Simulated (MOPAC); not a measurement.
# C7H9N (benzylamine) at PM6-ORG

Wanted: a structure relaxation of C7H9N (benzylamine). 

Program for the calculation: MOPAC 23.2.5.

**Experimental background.**

From CRC Handbook of Chemistry and Physics, for the gas at 298.15 K: heat of formation 22.6 kcal/mol.

The runs below are set against these values where they give the same quantity.

### Step 1. Starting point

C7H9N has 17 atoms, charge 0, and is taken as a singlet. As SMILES, `NCc1ccccc1`. All atoms were displaced at random from a relaxed shape. The run starts from this shape.

Some bond lengths: N1–C2 1.446 Å, C2–C3 1.538 Å, C3–C4 1.410 Å, C4–C5 1.383 Å, C5–C6 1.394 Å, C6–C7 1.370 Å, C3–C8 1.353 Å, C7–C8 1.377 Å, N1–H9 1.007 Å, N1–H10 1.018 Å, C2–H11 1.079 Å, C2–H12 1.128 Å, C4–H13 1.091 Å, C5–H14 1.059 Å, C6–H15 1.081 Å, C7–H16 1.079 Å. Some angles: N1–C2–C3 113.6°, C2–C3–C4 118.4°, C2–C3–C8 122.3°, C4–C3–C8 119.1°, C3–C4–C5 120.2°, C4–C5–C6 118.9°, C5–C6–C7 120.3°, C6–C7–C8 120.1°, C3–C8–C7 121.3°, N1–C2–H11 110.0°.

### Step 2. A structure relaxation at PM6-ORG

Contents of job.mop:

```
PM6-ORG BONDS GRADIENTS DISP CYCLES=300 SINGLET GNORM=0.01 AUX(PRECISION=6) T=10M THREADS=1
C7H9N optimise

N      2.646986 1     0.076141 1     0.567177 1
C      1.699786 1    -0.944925 1     0.179124 1
C      0.264110 1    -0.420535 1     0.009116 1
C     -0.134453 1     0.045551 1    -1.260361 1
C     -1.378545 1     0.625324 1    -1.430115 1
C     -2.230235 1     0.728704 1    -0.331012 1
C     -1.843933 1     0.243863 1     0.890338 1
C     -0.591864 1    -0.305062 1     1.051062 1
H      2.329382 1     0.547666 1     1.398569 1
H      2.662122 1     0.778290 1    -0.170312 1
H      2.035980 1    -1.437710 1    -0.719653 1
H      1.676846 1    -1.706499 1     1.011113 1
H      0.565289 1    -0.029123 1    -2.093425 1
H     -1.647826 1     0.998077 1    -2.384176 1
H     -3.210933 1     1.160684 1    -0.475386 1
H     -2.518692 1     0.323605 1     1.728376 1
H     -0.298724 1    -0.685690 1     2.023674 1
```

Command:

```sh
$ mopac job.mop
```

job.out:

```text
MOPAC v23.2.5
PM6-ORG CALCULATION RESULTS

 *  PM6-ORG    - The PM6-ORG Hamiltonian to be used
 *  SINGLET    - SPIN STATE DEFINED AS A SINGLET
 *  THREADS=1  - MULTI-THREADING NOT USED
 *  CYCLES=    - DO A MAXIMUM OF 300 STEPS
 *  GNORM      - EXIT WHEN GRADIENT NORM DROPS BELOW 0.010
 *  AUX        - OUTPUT AUXILIARY INFORMATION
 *  GRADIENTS  - ALL GRADIENTS TO BE PRINTED
 *  DISP       - PRINT DISPERSION AND HYDROGEN BOND ENERGIES
 *  BONDS      - FINAL BOND-ORDER MATRIX TO BE PRINTED
PM6-ORG BONDS GRADIENTS DISP CYCLES=300 SINGLET GNORM=0.01 AUX(PRECISION=6) T=10M THREADS=1
 C7H9N optimise

   ATOM   CHEMICAL          X               Y               Z
  NUMBER   SYMBOL      (ANGSTROMS)     (ANGSTROMS)     (ANGSTROMS)

     1       N          2.64698600  *   0.07614100  *   0.56717700  *
     2       C          1.69978600  *  -0.94492500  *   0.17912400  *
     3       C          0.26411000  *  -0.42053500  *   0.00911600  *
     4       C         -0.13445300  *   0.04555100  *  -1.26036100  *
     5       C         -1.37854500  *   0.62532400  *  -1.43011500  *
     6       C         -2.23023500  *   0.72870400  *  -0.33101200  *
[... 9 lines of this table left out ...]
    16       H         -2.51869200  *   0.32360500  *   1.72837600  *
    17       H         -0.29872400  *  -0.68569000  *   2.02367400  *

          CARTESIAN COORDINATES

    NO.       ATOM           X           Y           Z

     1         N          2.6470      0.0761      0.5672
     2         C          1.6998     -0.9449      0.1791
     3         C          0.2641     -0.4205      0.0091
     4         C         -0.1345      0.0456     -1.2604
     5         C         -1.3785      0.6253     -1.4301
     6         C         -2.2302      0.7287     -0.3310
[... 9 lines of this table left out ...]
    16         H         -2.5187      0.3236      1.7284
    17         H         -0.2987     -0.6857      2.0237

           Empirical Formula: C7 H9 N  =    17 atoms

      MOLECULAR POINT GROUP   :   Cs

 SINGLET STATE CALCULATION

      RHF CALCULATION, NO. OF DOUBLY OCCUPIED LEVELS = 21

          Geometry optimization using EF

          DIAGONAL MATRIX USED AS START HESSIAN

 CYCLE:     1 TIME:   0.016 TIME LEFT: 10.00M  GRAD.:   125.185 HEAT:  25.74638
 CYCLE:     2 TIME:   0.016 TIME LEFT: 10.00M  GRAD.:    99.600 HEAT:  23.41315
 CYCLE:     3 TIME:   0.008 TIME LEFT: 10.00M  GRAD.:    47.712 HEAT:  21.63213
 CYCLE:     4 TIME:   0.008 TIME LEFT: 10.00M  GRAD.:    44.259 HEAT:  21.39862
 CYCLE:     5 TIME:   0.008 TIME LEFT: 10.00M  GRAD.:    14.944 HEAT:  21.05570
 CYCLE:     6 TIME:   0.008 TIME LEFT: 10.00M  GRAD.:    10.142 HEAT:  20.99609
 CYCLE:     7 TIME:   0.008 TIME LEFT: 10.00M  GRAD.:    12.846 HEAT:  20.97653
 CYCLE:     8 TIME:   0.008 TIME LEFT: 10.00M  GRAD.:     9.515 HEAT:  20.94459
 CYCLE:     9 TIME:   0.008 TIME LEFT: 10.00M  GRAD.:     5.498 HEAT:  20.92192
 CYCLE:    10 TIME:   0.008 TIME LEFT: 10.00M  GRAD.:     4.370 HEAT:  20.91465
 CYCLE:    11 TIME:   0.008 TIME LEFT: 10.00M  GRAD.:     3.518 HEAT:  20.90650
 CYCLE:    12 TIME:   0.008 TIME LEFT: 10.00M  GRAD.:     5.459 HEAT:  20.90191
 CYCLE:    13 TIME:   0.008 TIME LEFT: 10.00M  GRAD.:     6.250 HEAT:  20.89757
 CYCLE:    14 TIME:   0.000 TIME LEFT: 10.00M  GRAD.:     5.790 HEAT:  20.88972
 CYCLE:    15 TIME:   0.008 TIME LEFT: 10.00M  GRAD.:     4.804 HEAT:  20.88311
 CYCLE:    16 TIME:   0.008 TIME LEFT: 10.00M  GRAD.:     3.577 HEAT:  20.87867
 CYCLE:    17 TIME:   0.000 TIME LEFT: 10.00M  GRAD.:     3.822 HEAT:  20.87362
 CYCLE:    18 TIME:   0.008 TIME LEFT: 10.00M  GRAD.:     2.855 HEAT:  20.86585
 CYCLE:    19 TIME:   0.008 TIME LEFT: 10.00M  GRAD.:     5.859 HEAT:  20.86262
 CYCLE:    20 TIME:   0.008 TIME LEFT: 10.00M  GRAD.:     3.571 HEAT:  20.85452
 CYCLE:    21 TIME:   0.008 TIME LEFT: 10.00M  GRAD.:     4.408 HEAT:  20.85291
 CYCLE:    22 TIME:   0.000 TIME LEFT: 10.00M  GRAD.:     1.832 HEAT:  20.84505
 CYCLE:    23 TIME:   0.008 TIME LEFT: 10.00M  GRAD.:     3.339 HEAT:  20.84166
 CYCLE:    24 TIME:   0.008 TIME LEFT: 10.00M  GRAD.:     2.452 HEAT:  20.83432
 CYCLE:    25 TIME:   0.000 TIME LEFT: 10.00M  GRAD.:     2.307 HEAT:  20.82493
 CYCLE:    26 TIME:   0.008 TIME LEFT: 10.00M  GRAD.:     1.933 HEAT:  20.81961
 CYCLE:    27 TIME:   0.008 TIME LEFT: 10.00M  GRAD.:     1.844 HEAT:  20.81850
 CYCLE:    28 TIME:   0.008 TIME LEFT: 10.00M  GRAD.:     1.276 HEAT:  20.81546
 CYCLE:    29 TIME:   0.000 TIME LEFT: 10.00M  GRAD.:     1.212 HEAT:  20.81305
 CYCLE:    30 TIME:   0.008 TIME LEFT: 10.00M  GRAD.:     1.388 HEAT:  20.80952
 CYCLE:    31 TIME:   0.008 TIME LEFT: 10.00M  GRAD.:     1.462 HEAT:  20.80862
 CYCLE:    32 TIME:   0.000 TIME LEFT: 10.00M  GRAD.:     0.939 HEAT:  20.80671
 CYCLE:    33 TIME:   0.008 TIME LEFT: 10.00M  GRAD.:     0.843 HEAT:  20.80439
 CYCLE:    34 TIME:   0.008 TIME LEFT: 10.00M  GRAD.:     0.701 HEAT:  20.80359
 CYCLE:    35 TIME:   0.000 TIME LEFT: 10.00M  GRAD.:     0.365 HEAT:  20.80284
 CYCLE:    36 TIME:   0.008 TIME LEFT: 10.00M  GRAD.:     0.286 HEAT:  20.80270
 CYCLE:    37 TIME:   0.008 TIME LEFT: 10.00M  GRAD.:     0.278 HEAT:  20.80247
 CYCLE:    38 TIME:   0.000 TIME LEFT: 10.00M  GRAD.:     0.224 HEAT:  20.80237
 CYCLE:    39 TIME:   0.008 TIME LEFT: 10.00M  GRAD.:     0.167 HEAT:  20.80229
 CYCLE:    40 TIME:   0.008 TIME LEFT: 10.00M  GRAD.:     0.123 HEAT:  20.80234
 CYCLE:    41 TIME:   0.008 TIME LEFT: 10.00M  GRAD.:     0.085 HEAT:  20.80239
 CYCLE:    42 TIME:   0.000 TIME LEFT: 10.00M  GRAD.:     0.055 HEAT:  20.80245
 CYCLE:    43 TIME:   0.008 TIME LEFT: 10.00M  GRAD.:     0.062 HEAT:  20.80248
 CYCLE:    44 TIME:   0.000 TIME LEFT: 10.00M  GRAD.:     0.051 HEAT:  20.80247
 CYCLE:    45 TIME:   0.008 TIME LEFT: 10.00M  GRAD.:     0.053 HEAT:  20.80247
 CYCLE:    46 TIME:   0.008 TIME LEFT: 10.00M  GRAD.:     0.047 HEAT:  20.80248
 CYCLE:    47 TIME:   0.000 TIME LEFT: 10.00M  GRAD.:     0.046 HEAT:  20.80251
 CYCLE:    48 TIME:   0.008 TIME LEFT:  9.99M  GRAD.:     0.040 HEAT:  20.80250
 CYCLE:    49 TIME:   0.008 TIME LEFT:  9.99M  GRAD.:     0.611 HEAT:  20.80308
 CYCLE:    50 TIME:   0.008 TIME LEFT:  9.99M  GRAD.:     0.052 HEAT:  20.80246

 HEAT OF FORMATION IS ESSENTIALLY STATIONARY

 -------------------------------------------------------------------------------
 PM6-ORG BONDS GRADIENTS DISP CYCLES=300 SINGLET GNORM=0.01 AUX(PRECISION=6) T=10M THREADS=1
 C7H9N optimise

     GEOMETRY OPTIMISED USING EIGENVECTOR FOLLOWING (EF).
     SCF FIELD WAS ACHIEVED

                              PM6-ORG CALCULATION

          FINAL HEAT OF FORMATION =         20.80246 KCAL/MOL =      87.03751 KJ/MOL

          TOTAL ENERGY            =     -26464.01752 KCAL/MOL = ELECTRONIC ENERGY + CORE-CORE REPULSION
          ENERGY OF ATOMS         =      26510.16078 KCAL/MOL
                              SUM =         46.14326 KCAL/MOL
          DISPERSION ENERGY       =        -32.13465 KCAL/MOL
          H - H CORRECTION ENERGY =          6.79386 KCAL/MOL
                              SUM =         20.80246 KCAL/MOL = FINAL HEAT OF FORMATION

          TOTAL ENERGY            =      -1147.58841 EV
          ELECTRONIC ENERGY       =      -5477.35106 EV
          CORE-CORE REPULSION     =       4329.76265 EV
          COSMO AREA              =        151.40 SQUARE ANGSTROMS
          COSMO VOLUME            =        145.62 CUBIC ANGSTROMS

          GRADIENT NORM           =          0.05183          =       0.01257 PER ATOM
          IONIZATION POTENTIAL    =          8.986109 EV
          HOMO LUMO ENERGIES (EV) =         -8.986  0.601
          NO. OF FILLED LEVELS    =         21
          MOLECULAR WEIGHT        =        107.1548         POINT GROUP:  Cs

          MOLECULAR DIMENSIONS (Angstroms)

            Atom       Atom       Distance
            H    15    N     1     6.12063
            H    14    H    17     4.33372
            H     9    H    11     2.54808

          SCF CALCULATIONS        =         60

          WALL-CLOCK TIME         =      0.336 SECONDS
          COMPUTATION TIME        =      0.271 SECONDS

       FINAL  POINT  AND  DERIVATIVES

   PARAMETER     ATOM    TYPE            VALUE        GRADIENT
      1          1  N    CARTESIAN X     2.682431      0.018165  KCAL/ANGSTROM
      2          1  N    CARTESIAN Y     0.063952     -0.001620  KCAL/ANGSTROM
      3          1  N    CARTESIAN Z     0.561742      0.002324  KCAL/ANGSTROM
      4          2  C    CARTESIAN X     1.680777      0.010086  KCAL/ANGSTROM
      5          2  C    CARTESIAN Y    -0.943545      0.000371  KCAL/ANGSTROM
      6          2  C    CARTESIAN Z     0.195039     -0.005000  KCAL/ANGSTROM
      7          3  C    CARTESIAN X     0.290079      0.008440  KCAL/ANGSTROM
      8          3  C    CARTESIAN Y    -0.380550      0.003737  KCAL/ANGSTROM
      9          3  C    CARTESIAN Z    -0.001563     -0.000443  KCAL/ANGSTROM
     10          4  C    CARTESIAN X    -0.113542     -0.020110  KCAL/ANGSTROM
     11          4  C    CARTESIAN Y     0.077667     -0.002098  KCAL/ANGSTROM
     12          4  C    CARTESIAN Z    -1.256515      0.000248  KCAL/ANGSTROM
     13          5  C    CARTESIAN X    -1.384265     -0.000890  KCAL/ANGSTROM
     14          5  C    CARTESIAN Y     0.618402      0.000857  KCAL/ANGSTROM
     15          5  C    CARTESIAN Z    -1.432546     -0.005768  KCAL/ANGSTROM
     16          6  C    CARTESIAN X    -2.261738     -0.004418  KCAL/ANGSTROM
     17          6  C    CARTESIAN Y     0.704701     -0.002193  KCAL/ANGSTROM
     18          6  C    CARTESIAN Z    -0.354507      0.007392  KCAL/ANGSTROM
     19          7  C    CARTESIAN X    -1.864851      0.008240  KCAL/ANGSTROM
     20          7  C    CARTESIAN Y     0.246667      0.009171  KCAL/ANGSTROM
     21          7  C    CARTESIAN Z     0.899442     -0.002315  KCAL/ANGSTROM
     22          8  C    CARTESIAN X    -0.594189      0.014678  KCAL/ANGSTROM
     23          8  C    CARTESIAN Y    -0.294357      0.003580  KCAL/ANGSTROM
     24          8  C    CARTESIAN Z     1.074761      0.004142  KCAL/ANGSTROM
     25          9  H    CARTESIAN X     2.404676     -0.011434  KCAL/ANGSTROM
     26          9  H    CARTESIAN Y     0.497358     -0.003472  KCAL/ANGSTROM
     27          9  H    CARTESIAN Z     1.383777     -0.007719  KCAL/ANGSTROM
     28         10  H    CARTESIAN X     2.717675     -0.008596  KCAL/ANGSTROM
     29         10  H    CARTESIAN Y     0.738641      0.005161  KCAL/ANGSTROM
     30         10  H    CARTESIAN Z    -0.134159      0.002721  KCAL/ANGSTROM
     31         11  H    CARTESIAN X     2.014271     -0.017681  KCAL/ANGSTROM
     32         11  H    CARTESIAN Y    -1.464247     -0.008285  KCAL/ANGSTROM
     33         11  H    CARTESIAN Z    -0.730861      0.000903  KCAL/ANGSTROM
     34         12  H    CARTESIAN X     1.663087      0.000352  KCAL/ANGSTROM
     35         12  H    CARTESIAN Y    -1.736474     -0.008584  KCAL/ANGSTROM
     36         12  H    CARTESIAN Z     0.976455     -0.002571  KCAL/ANGSTROM
     37         13  H    CARTESIAN X     0.561598      0.011765  KCAL/ANGSTROM
     38         13  H    CARTESIAN Y     0.011815     -0.001288  KCAL/ANGSTROM
     39         13  H    CARTESIAN Z    -2.106009      0.003561  KCAL/ANGSTROM
     40         14  H    CARTESIAN X    -1.691069     -0.006203  KCAL/ANGSTROM
     41         14  H    CARTESIAN Y     0.971434      0.000261  KCAL/ANGSTROM
     42         14  H    CARTESIAN Z    -2.412132     -0.001131  KCAL/ANGSTROM
     43         15  H    CARTESIAN X    -3.252650     -0.010911  KCAL/ANGSTROM
     44         15  H    CARTESIAN Y     1.125829      0.004123  KCAL/ANGSTROM
     45         15  H    CARTESIAN Z    -0.491494      0.003534  KCAL/ANGSTROM
     46         16  H    CARTESIAN X    -2.547150      0.004088  KCAL/ANGSTROM
     47         16  H    CARTESIAN Y     0.309596      0.005007  KCAL/ANGSTROM
     48         16  H    CARTESIAN Z     1.741371     -0.002500  KCAL/ANGSTROM
     49         17  H    CARTESIAN X    -0.296610      0.004429  KCAL/ANGSTROM
     50         17  H    CARTESIAN Y    -0.652756     -0.004728  KCAL/ANGSTROM
     51         17  H    CARTESIAN Z     2.057000      0.002624  KCAL/ANGSTROM

   ATOM   CHEMICAL          X               Y               Z
  NUMBER   SYMBOL      (ANGSTROMS)     (ANGSTROMS)     (ANGSTROMS)

     1       N          2.68243109  *   0.06395164  *   0.56174209  *
     2       C          1.68077652  *  -0.94354520  *   0.19503901  *
     3       C          0.29007925  *  -0.38054992  *  -0.00156277  *
     4       C         -0.11354234  *   0.07766673  *  -1.25651495  *
     5       C         -1.38426530  *   0.61840244  *  -1.43254569  *
     6       C         -2.26173754  *   0.70470116  *  -0.35450651  *
[... 9 lines of this table left out ...]
    16       H         -2.54714987  *   0.30959585  *   1.74137087  *
    17       H         -0.29660970  *  -0.65275629  *   2.05700038  *

                             CARTESIAN COORDINATES

   1    N        2.682431094     0.063951640     0.561742090
   2    C        1.680776515    -0.943545195     0.195039008
   3    C        0.290079250    -0.380549920    -0.001562771
   4    C       -0.113542341     0.077666727    -1.256514955
   5    C       -1.384265297     0.618402445    -1.432545691
   6    C       -2.261737536     0.704701156    -0.354506514
[... 9 lines of this table left out ...]
  16    H       -2.547149869     0.309595846     1.741370872
  17    H       -0.296609699    -0.652756287     2.057000380

           Empirical Formula: C7 H9 N  =    17 atoms

      MOLECULAR POINT GROUP   :   Cs

                  EIGENVALUES
 -38.77158 -26.43710 -24.15788 -23.78481 -22.18664 -21.07863 -20.23920 -18.32908
 -17.39420 -15.87061 -15.67393 -15.11051 -15.04015 -14.91529 -13.48707 -13.05006
 -12.68331 -12.30186  -9.90609  -9.87059  -8.98611   0.60130   0.74585   3.01013
   3.48851   3.81951   4.67389   4.75765   4.84649   4.88357   5.14353   5.69489
   5.71982   5.89653   5.98287   6.00571   6.24153   6.50629   6.67592   6.92540
   7.13867

              NET ATOMIC CHARGES AND DIPOLE CONTRIBUTIONS

  ATOM NO.   TYPE          CHARGE      No. of ELECS.   s-Pop       p-Pop
    1          N          -0.367013        5.3670     1.67610     3.69091
    2          C           0.001033        3.9990     1.01378     2.98519
    3          C          -0.074618        4.0746     1.05048     3.02413
    4          C          -0.063851        4.0639     1.03349     3.03036
    5          C          -0.061806        4.0618     1.03156     3.03024
    6          C          -0.055067        4.0551     1.03179     3.02328
[... 9 lines of this table left out ...]
   16          H           0.065797        0.9342     0.93420
   17          H           0.064833        0.9352     0.93517
 DIPOLE           X         Y         Z       TOTAL
 POINT-CHG.    -0.613     0.062    -0.116     0.627
 HYBRID        -0.902     0.660    -0.081     1.121
 SUM           -1.515     0.722    -0.198     1.690

          ATOMIC ORBITAL ELECTRON POPULATIONS

     Atom    s        px        py        pz
    1  N   1.67610   1.43731   1.17093   1.08267
    2  C   1.01378   0.91759   0.98105   1.08655
    3  C   1.05048   1.00509   1.01634   1.00270
    4  C   1.03349   1.01460   0.99868   1.01708
    5  C   1.03156   0.99916   1.00189   1.02919
    6  C   1.03179   1.02772   0.99900   0.99656
    7  C   1.03156   1.01075   0.99802   1.02147
    8  C   1.03348   1.00137   1.00294   1.02602
    9  H   0.85510
   10  H   0.85511
   11  H   0.93492
   12  H   0.93489
   13  H   0.93518
   14  H   0.93420
   15  H   0.93431
   16  H   0.93420
   17  H   0.93517

          BONDING CONTRIBUTION OF EACH M.O.

  1.2473  1.9873  1.9537  1.9809  1.9919  1.9808  1.9929  1.9893  1.9954  2.0150
  1.9695  2.0577  2.0067  1.9625  2.0099  1.9951  1.9571  2.0111  1.8166  2.0030
  0.9105 -2.0128 -1.9970 -2.0179 -2.0132 -2.0270 -2.0032 -2.0058 -1.9929 -1.9966
 -1.9954 -1.9924 -1.9442 -1.9590 -1.9652 -1.9908 -2.0002 -1.9887 -1.9884 -1.9509
 -1.9926

            (VALENCIES)   BOND ORDERS

     1  N     (2.957)     2  C 0.993     9  H 0.958    10  H 0.958     3  C 0.023

     2  C     (3.974)     1  N 0.993     3  C 0.990    11  H 0.977    12  H 0.977

     3  C     (3.995)     4  C 1.425     8  C 1.425     2  C 0.990     6  C 0.113     1  N 0.023

[... 25 lines of this table left out ...]

    17  H     (0.996)     8  C 0.979

 *                    *
 * JOB ENDED NORMALLY *
 *                    *

 TOTAL JOB TIME:             0.34 SECONDS

 == MOPAC DONE ==
```

It took 0.36 s on 1 thread of Arm Neoverse N1, shared host.

The path in brief:

```tsv
step	energy from the first frame kept (eV)	largest force (eV/Å)
0	0.0000	2.8242
2	-0.1784	0.7521
4	-0.2034	0.3230
6	-0.2068	0.2861
8	-0.2092	0.1231
10	-0.2099	0.0639
12	-0.2103	0.1430
14	-0.2109	0.0936
16	-0.2113	0.0724
18	-0.2118	0.1310
20	-0.2122	0.0961
22	-0.2127	0.0809
24	-0.2134	0.0387
26	-0.2137	0.0324
28	-0.2139	0.0255
30	-0.2141	0.0314
32	-0.2143	0.0142
34	-0.2144	0.0063
36	-0.2144	0.0047
38	-0.2144	0.0039
40	-0.2144	0.0016
42	-0.2144	0.0012
44	-0.2144	0.0010
46	-0.2144	0.0011
48	-0.2144	0.0097
49	-0.2144	0.0009
```

After the run. Some bond lengths: N1–C2 1.467 Å, C2–C3 1.513 Å, C3–C4 1.396 Å, C4–C5 1.392 Å, C5–C6 1.393 Å, C6–C7 1.393 Å, C3–C8 1.396 Å, C7–C8 1.392 Å, N1–H9 0.970 Å, N1–H10 0.970 Å, C2–H11 1.113 Å, C2–H12 1.113 Å, C4–H13 1.087 Å, C5–H14 1.086 Å, C6–H15 1.085 Å, C7–H16 1.086 Å. Some angles: N1–C2–C3 113.9°, C2–C3–C4 120.3°, C2–C3–C8 120.3°, C4–C3–C8 119.3°, C3–C4–C5 120.3°, C4–C5–C6 120.1°, C5–C6–C7 119.8°, C6–C7–C8 120.1°, C3–C8–C7 120.3°, N1–C2–H11 108.9°.

### Step 3. Outcome

At PM6-ORG:

| quantity | value |
| --- | --- |
| total energy at the end | -42.17310 Eh |
| dipole moment | 1.69 D |
| HOMO energy | -8.99 eV |
| LUMO energy | 0.60 eV |
| HOMO–LUMO gap | 9.59 eV |
| dispersion energy | -134.45 kJ/mol |
| heat of formation | 20.8 kcal/mol |

What this shows: At the final geometry: Some bond lengths: N1–C2 1.467 Å, C2–C3 1.513 Å, C3–C4 1.396 Å, C4–C5 1.392 Å, C5–C6 1.393 Å, C6–C7 1.393 Å, C3–C8 1.396 Å, C7–C8 1.392 Å, N1–H9 0.970 Å, N1–H10 0.970 Å, C2–H11 1.113 Å, C2–H12 1.113 Å, C4–H13 1.087 Å, C5–H14 1.086 Å, C6–H15 1.085 Å, C7–H16 1.086 Å. Some angles: N1–C2–C3 113.9°, C2–C3–C4 120.3°, C2–C3–C8 120.3°, C4–C3–C8 119.3°, C3–C4–C5 120.3°, C4–C5–C6 120.1°, C5–C6–C7 119.8°, C6–C7–C8 120.1°, C3–C8–C7 120.3°, N1–C2–H11 108.9°. The optimisation took 49 steps and changed the energy by -0.214 eV. The measured heat of formation at 298 K is 22.6 kcal/mol (CRC Handbook of Chemistry and Physics); the method is off by -1.8 kcal/mol.
